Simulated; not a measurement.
Runs of the program on CS2. Symmetry: Cmce, No. 64, orthorhombic system. Conventional cell: a = 7.292 Å, b = 5.989 Å, c = 9.851 Å, α = 90.00°, β = 90.00°, γ = 90.00°. S (site symmetry m) is surrounded by 1 C at 1.56 Å. C (site symmetry 2/m) has 2 S at 1.56 Å as nearest neighbours. The cell comes from a database or a generator and needn't be the stable form of this composition.

| task | level | cell | k mesh | cutoff (eV) | smearing | gap on the mesh (eV) | pressure (GPa) | relaxed volume (Å³/atom) |
| --- | --- | --- | --- | --- | --- | --- | --- | --- |
| Born charges and dielectric tensor | PBE | as given | 6 × 6 × 4 | 420 | fixed | 3.41 | - | - |
| phonons | PBE | as given | 6 × 6 × 4 | 420 | fixed | 3.41 | - | - |
| relaxation of cell and atoms | PBEsol | relaxed | 6 × 6 × 3 | 420 | fermi-dirac 0.05 eV | (a) | 0.0 | 27.53 |
| relaxation of cell and atoms | r2SCAN | relaxed | 6 × 6 × 3 | 500 | fermi-dirac 0.05 eV | 3.47 | 0.0 | 28.30 |

Alike in all rows: potentials or basis built-in PAW; no spin polarisation.

Q: Estimate the missing entries.

A: (a) 2.91.

Caveats: the volume moved by over 15 % (some runs); odd divisions of the mesh miss points on the zone boundary, where band edges often lie, so the gap on the mesh can be too wide (some runs); the plane-wave basis is chosen anew once the cell has moved, so the energies of steps on either side of that aren't comparable (some runs); the PAW data sets come from PBE, with cores solved anew for the run's functional, which leaves a small shift of forces and pressure (some runs); some modes are imaginary (some runs).

A k mesh can miss the band edges.

Time and hardware: 4 timed runs behind this took 20 to 55 s of wall time each, on 2 threads of AMD EPYC 9R45 (Zen 5). Of these: PBEsol cell relaxation (6 atoms), 20 s; r2SCAN cell relaxation (6 atoms), 35 s; PBE phonon run, 55 s. Launch command: `dft run input.yaml --threads 2 --pin off --max-ram 5632MiB --backend cpu --events-out ev --progress --plain --runs-dir out`. This isn't a like-for-like benchmark. The hosts were shared, and the program was a development build.
